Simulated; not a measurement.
Task: a band structure of BaSrI4, space group P4/mmm, with the program's Python interface. Give the script and its output. Use: PBEsol, PAW, cutoff 422 eV, 3×3×2 k-points, fixed occupations, D3BJ dispersion.

```cif
data_structure
_symmetry_space_group_name_H-M 'P 1'
_symmetry_Int_Tables_number 1
_cell_length_a 5.8071
_cell_length_b 5.8071
_cell_length_c 8.2510
_cell_angle_alpha 90.000
_cell_angle_beta 90.000
_cell_angle_gamma 90.000
_cell_volume 278.24
loop_
_atom_site_label
_atom_site_type_symbol
_atom_site_fract_x
_atom_site_fract_y
_atom_site_fract_z
_atom_site_occupancy
Ba1 Ba 0.50000 0.50000 0.00000 1
Sr1 Sr 0.00000 0.00000 0.50000 1
I1 I 0.00000 0.50000 0.25794 1
I2 I 0.50000 0.00000 0.25794 1
I3 I 0.00000 0.50000 0.74206 1
I4 I 0.50000 0.00000 0.74206 1
```

The script, `run_bands.py`:
```python
import dft as az
import numpy as np

lattice = az.Lattice.of(
    (5.807091, 0.0, 0.0),
    (0.0, 5.807091, 0.0),
    (0.0, 0.0, 8.251028),
)
sites = [
    ("Ba", (0.5, 0.5, 0.0)),
    ("Sr", (0.0, 0.0, 0.5)),
    ("I", (0.0, 0.5, 0.257945)),
    ("I", (0.5, 0.0, 0.257945)),
    ("I", (0.0, 0.5, 0.742055)),
    ("I", (0.5, 0.0, 0.742055)),
]
basri4 = az.Crystal(lattice=lattice)
for symbol, position in sites:
    basri4 = basri4.atom(symbol, position)

path = [
    ("G", (0.0, 0.0, 0.0)),
    ("X", (0.0, 0.5, 0.0)),
    ("M", (0.5, 0.5, 0.0)),
    ("G", (0.0, 0.0, 0.0)),
    ("Z", (0.0, 0.0, 0.5)),
    ("R", (0.0, 0.5, 0.5)),
]
calc = (
    basri4.calculation()
    .occupations("fixed")
    .functional("PBEsol", dispersion="D3(BJ)")
    .basis(31 * az.Ry)
    .kpoints(3, 3, 2)
    .band_structure([point for _, point in path], intervals=10)
    .scf(extra_bands=6)
)
out = calc.run(threads=1)
rep = out.report

print("%-22s %14.5f eV" % ("F = E - TS", rep["free_energy_ev"]))
print("%-22s %14.5f eV" % ("E", rep["internal_energy_ev"]))
print("%-22s %14.5f eV" % ("Harris-Foulkes", rep["harris_foulkes_ev"]))
print("%-22s %14.5f eV" % ("Fermi level", rep["fermi_energy_ev"]))

bands = out.band_structure()
fermi = bands.fermi_energy_ev
print(f"zero of the bands: {fermi:.3f} eV, the Fermi level found on the SCF mesh")
for spin, channel in enumerate(bands.channels):
    print("channel", spin, "- computed levels within 4 eV of the Fermi level")
    for i, (label, _) in enumerate(path):
        levels = channel.eigenvalues_ev[i * 10] - fermi
        print(f"  {label:3s}", " ".join(f"{e:7.3f}" for e in levels if abs(e) < 4))
```

```console
$ python run_bands.py
F = E - TS               -39095.92726 eV
E                        -39095.92726 eV
Harris-Foulkes           -39095.92726 eV
Fermi level                   4.28343 eV
zero of the bands: 4.283 eV, the Fermi level found on the SCF mesh
channel 0 - computed levels within 4 eV of the Fermi level
  G    -2.780  -2.137  -2.137  -2.134  -2.028  -2.028  -0.431  -0.431  -0.413  -0.395  -0.395   0.000   3.118   3.642   3.823   3.847
  X    -2.303  -2.225  -1.836  -1.700  -1.487  -1.432  -1.412  -1.314  -1.233  -1.081  -0.365  -0.291
  M    -2.885  -2.692  -2.151  -2.009  -2.009  -1.882  -0.457  -0.457  -0.442  -0.411   0.014   0.029   3.077   3.613
  G    -2.780  -2.137  -2.137  -2.134  -2.028  -2.028  -0.431  -0.431  -0.413  -0.395  -0.395   0.000   3.118   3.642   3.823   3.847
  Z    -2.182  -2.182  -2.004  -2.004  -1.971  -1.675  -1.358  -1.146  -0.448  -0.448  -0.320  -0.320   3.575   3.739
  R    -1.821  -1.694  -1.635  -1.570  -1.537  -1.536  -1.459  -1.377  -1.321  -1.198  -1.070  -1.055
```

Caveats:
- Total energies depend on the potentials; only differences at equal settings carry meaning. A total without «per atom» is that of the cell as typed.
- With fixed filling the reported Fermi level is the top filled level among the k-points of the SCF.
- An absolute Fermi energy rests on an arbitrary zero of the periodic potential and has no direct meaning.
- The structure comes from a database of computed cells and needn't be a stable or known phase.
- Levels are Kohn-Sham eigenvalues on this mesh, without spin-orbit coupling.
- Finished in 24 s on 1 thread of Arm Neoverse V1, on a shared host, peak memory 0.68 GiB.

(Lines on the test bed's own set-up are left out of the output.)
